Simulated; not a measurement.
Program: an electronic-structure code.

Input file:

```yaml
accuracy: low
crystal:
  lattice:
    - [0.0, 3.865, 3.865]
    - [3.865, 0.0, 3.865]
    - [3.865, 3.865, 0.0]
  atoms:
    - { symbol: Mg, position: [0.12471792, -0.02075043, -0.0901422] }
    - { symbol: O, position: [0.39989385, 0.20649869, 0.11209948] }
    - { symbol: Mg, position: [0.13943896, -0.04904319, 0.35797018] }
    - { symbol: O, position: [0.40055495, 0.20789589, 0.61808986] }
    - { symbol: Mg, position: [0.12370425, 0.48404283, -0.13863857] }
    - { symbol: O, position: [0.39248689, 0.71094709, 0.11080314] }
    - { symbol: Mg, position: [0.13887169, 0.48082574, 0.35332146] }
    - { symbol: O, position: [0.36027916, 0.73662747, 0.63848297] }
    - { symbol: Mg, position: [0.63471405, -0.03996939, -0.12143713] }
    - { symbol: O, position: [0.87857544, 0.24610271, 0.10617251] }
    - { symbol: Mg, position: [0.66391868, -0.05884308, 0.3522729] }
    - { symbol: O, position: [0.87003909, 0.19978347, 0.63954037] }
    - { symbol: Mg, position: [0.63713179, 0.47166419, -0.14068431] }
    - { symbol: O, position: [0.88477339, 0.70001128, 0.12829331] }
    - { symbol: Mg, position: [0.6471844, 0.43424328, 0.36923123] }
    - { symbol: O, position: [0.87915383, 0.73514874, 0.59157513] }
    - { symbol: Li, position: [0.23774697, 0.09539817, 0.50986054] }
total_charge: 1
basis:
  ecutwfc: 420.0
kpoints:
  mp_grid: { grid: [2, 2, 2] }
hamiltonian:
  xc: lda
  pseudopotentials: { kind: paw, paw: { folder: soft_1 } }
scf:
  occupations: { method: fermi_dirac, width: 0.05 }
  lower_state_search: "off"
  max_iter: 5
md:
  timestep: 1
  n_steps: 25
  ensemble: nve
  temperature: 1260.0
  initial_velocities: maxwell_boltzmann
  seed: 78964
```

Launched with:

```bash
$ dft run input.yaml --threads 1 --pin off --max-ram 3072MiB --backend cpu --events-out ev --progress --plain --runs-dir out
```

Problem. Does this input run?

Solution. No converged result was reached.

```
[...]
Error: did not converge after 5 iterations: dr2 = 4.83e-4 (threshold 1.70e-8), under the density mixer `msr1`, which `scf.mixing.algorithm: auto` chose by the deck's other keys (type `scf.mixing.algorithm: msr1` to keep it); raise `scf.max_iter`, which need not help a stalled SCF, or adjust the mixing (`scf.mixing`) or, under a smearing, its width (`scf.occupations.width`, in either direction: another width is another result); the deck sets no `scf.convergence.dr2_threshold`, so that threshold …
```

The LDA dynamics run behind this (17 atoms in its input) lasted 1.9 s of wall time on one thread of Intel Xeon 6975P-C (Granite Rapids), with a peak memory of 0.42 GiB. The host was shared with other jobs. The program was a development build.
